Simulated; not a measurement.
# Al2O3: interstitial Li, part 3 of 4

Aim: put interstitial Li into a supercell of Al2O3 (R-3 host), relax it, and see where its spin, its levels and any extra charge sit.

DFT PBE, scalar-relativistic, plane waves, PAW. Earlier steps stand in the parts before.

## (5) Energy-resolved densities of the defect cell

input.yaml reads:

```yaml
crystal:
  lattice:
    - [-4.7976, -2.769896, 4.462709]
    - [4.7976, -2.769896, 4.462709]
    - [0.0, 5.539791, 4.462709]
  atoms:
    - { symbol: Al, position: [0.0006286136, 0.0014370499, -0.0003747513] }
    - { symbol: Al, position: [0.5014567899, 0.4997121056, 0.000417811] }
    - { symbol: Al, position: [0.4799940559, -0.0200760291, 0.4798143826] }
    - { symbol: Al, position: [-0.0003489486, 0.5004621631, 0.5012466824] }
    - { symbol: Al, position: [0.4990916205, 0.4997045463, 0.4998043093] }
    - { symbol: Al, position: [-6.02116e-05, -0.0002264359, 0.4989145796] }
    - { symbol: Al, position: [0.0069707044, 0.5069824384, 0.0067814594] }
    - { symbol: Al, position: [0.499958373, -0.0008051511, -0.0004719003] }
    - { symbol: Al, position: [0.6964755923, 0.6955727007, 0.6938973273] }
    - { symbol: Al, position: [0.195803695, 0.1939774868, 0.6963828117] }
    - { symbol: Al, position: [0.1992260927, 0.6992177836, 0.1990945803] }
    - { symbol: Al, position: [0.6940510805, 0.1964543547, 0.1955190119] }
    - { symbol: Al, position: [0.303609373, 0.3075882098, 0.3045103104] }
    - { symbol: Al, position: [0.8076037721, 0.8046811382, 0.3035011367] }
    - { symbol: Al, position: [0.8229052457, 0.32285001, 0.8228140946] }
    - { symbol: Al, position: [0.3047397119, 0.8036262299, 0.8074526789] }
    - { symbol: O, position: [0.4180835226, 0.5569292518, 0.2533676532] }
    - { symbol: O, position: [0.9130692094, 0.0592096222, 0.2513207368] }
    - { symbol: O, position: [0.919539064, 0.5642416034, 0.7555509632] }
    - { symbol: O, position: [0.4196994013, 0.0583586485, 0.7450200965] }
    - { symbol: O, position: [0.4344008683, 0.7412394937, 0.5845892935] }
    - { symbol: O, position: [0.9326460813, 0.2486513448, 0.5905989833] }
    - { symbol: O, position: [0.9435832197, 0.7512106948, 0.0836570035] }
    - { symbol: O, position: [0.444139688, 0.2472478533, 0.0862196538] }
    - { symbol: O, position: [0.7472665338, 0.5863529747, 0.4439385521] }
    - { symbol: O, position: [0.2413633562, 0.0847035736, 0.4342186775] }
    - { symbol: O, position: [0.2511948676, 0.5838504769, 0.9434831738] }
    - { symbol: O, position: [0.748877301, 0.0907273389, 0.9327391563] }
    - { symbol: O, position: [0.2514052668, 0.4129482345, 0.5590565646] }
    - { symbol: O, position: [0.7452457909, 0.9193937036, 0.5581275164] }
    - { symbol: O, position: [0.7557014819, 0.4195307881, 0.0641444905] }
    - { symbol: O, position: [0.2535034671, 0.9181165384, 0.0568927589] }
    - { symbol: O, position: [0.558326892, 0.2452259024, 0.4193896408] }
    - { symbol: O, position: [0.0569830406, 0.7534161552, 0.4180135636] }
    - { symbol: O, position: [0.0643314318, 0.2557085499, 0.9193567561] }
    - { symbol: O, position: [0.5592724157, 0.751427084, 0.9128762486] }
    - { symbol: O, position: [0.5907762995, 0.4327652965, 0.7486711424] }
    - { symbol: O, position: [0.0864355853, 0.9441228126, 0.7471154836] }
    - { symbol: O, position: [0.08372729, 0.4435188564, 0.251040027] }
    - { symbol: O, position: [0.584762185, 0.9344040049, 0.2411111037] }
    - { symbol: Li, position: [0.6557959967, 0.1549708291, 0.6544627954] }
magnetization:
  spin_polarized: true
basis:
  ecutwfc: 420
  fft_grid_basis: typed
kpoints:
  mp_grid: { grid: [3, 3, 3] }
hamiltonian:
  xc: pbe
  pseudopotentials: { kind: paw }
scf:
  occupations: { method: gaussian, width: 0.05 }
  n_extra_bands: 15
output:
  forces: true
  stress: false
  eigenvalues: true
  bader: false
  write_density: false
  volumetric_format: npy
  populations: true
  band_densities:
    - { e_range: [-0.25, 0.25] }
    - { e_range: [-1.2, 0.0] }
    - { e_range: [0.0, 1.2] }
  dos:
    e_range: [-30, 8]
    de: 0.02
    method: { smearing: { sigma: 0.03, scheme: gaussian } }
    projected: { site_lists: { Al: [Al], Li: [Li], O: [O] } }
checkpoint:
  read: start.run
  write: ck
  compress: false
  write_wavefunctions: false
  write_every: 100000
```

The run is started by

```sh
$ dft run input.yaml --threads 4 --pin off --max-ram 10240MiB --backend cpu --events-out ev --progress --plain --runs-dir out
```

Standard output, shortened:

```text
Warning: checkpoint.read: spin seed differs: saved a6a28188b759…, current e632f855c3f8…; the loaded state replaces the seed-built initial guess (but the starting_ns of a DFT+U solve that opens without the state's occupation matrices), so the run may converge into the producing seed's [...]
Warning: RAYON_NUM_THREADS=4 ignored (pool sized by the plan → 4); use --threads N
scf.n_extra_bands = 15 over 98 filled bands (N_el = 195.0): the run solves 113 bands
[...]
Pseudopotentials: kind: paw
Pseudopotential: Al, paw, valence charge 3, recommended cutoff 420 eV (normal), Al.paw
[...]
    33      O      6.8005     0.0000
    34      O      6.7947     0.0000
    35      O      6.8009     0.0000
    36      O      6.8126    -0.0000
    37      O      6.7980     0.0000
    38      O      6.8041     0.0000
    39      O      6.8036     0.0000
    40     Li      2.1773     0.0000
  spilling = 0.008329 (of n_electrons = 195.000000)
--- Band densities, each state counted as filled ---
  window                                       electrons  max residual (eV)  cut levels
  e_range: [-0.25, 0.25]             0.518519 + 0.518519             7.1e-6           0
  e_range: [-1.2, 0]                 0.444444 + 0.444444             8.1e-7           0
  e_range: [0, 1.2]                  1.629630 + 1.629630             1.9e-4           0
```

Run time: 58 s. Hardware: 4 threads of AMD EPYC 7R43 (Zen 3), shared host; peak memory 1.5 GiB.

A state near the Fermi level.

- The state is spread through the supercell, as for a shallow or band-like state: about 25 % lies on the atoms within 3.2 Å of the site, which are 30 % of all atoms.
- Its character is O 2s (35 %), Al 3s (30 %) and Al 3p (25 %).
- The perfect supercell's gap is 6.1 eV at this level.

(Continued in part 4 of 4.)
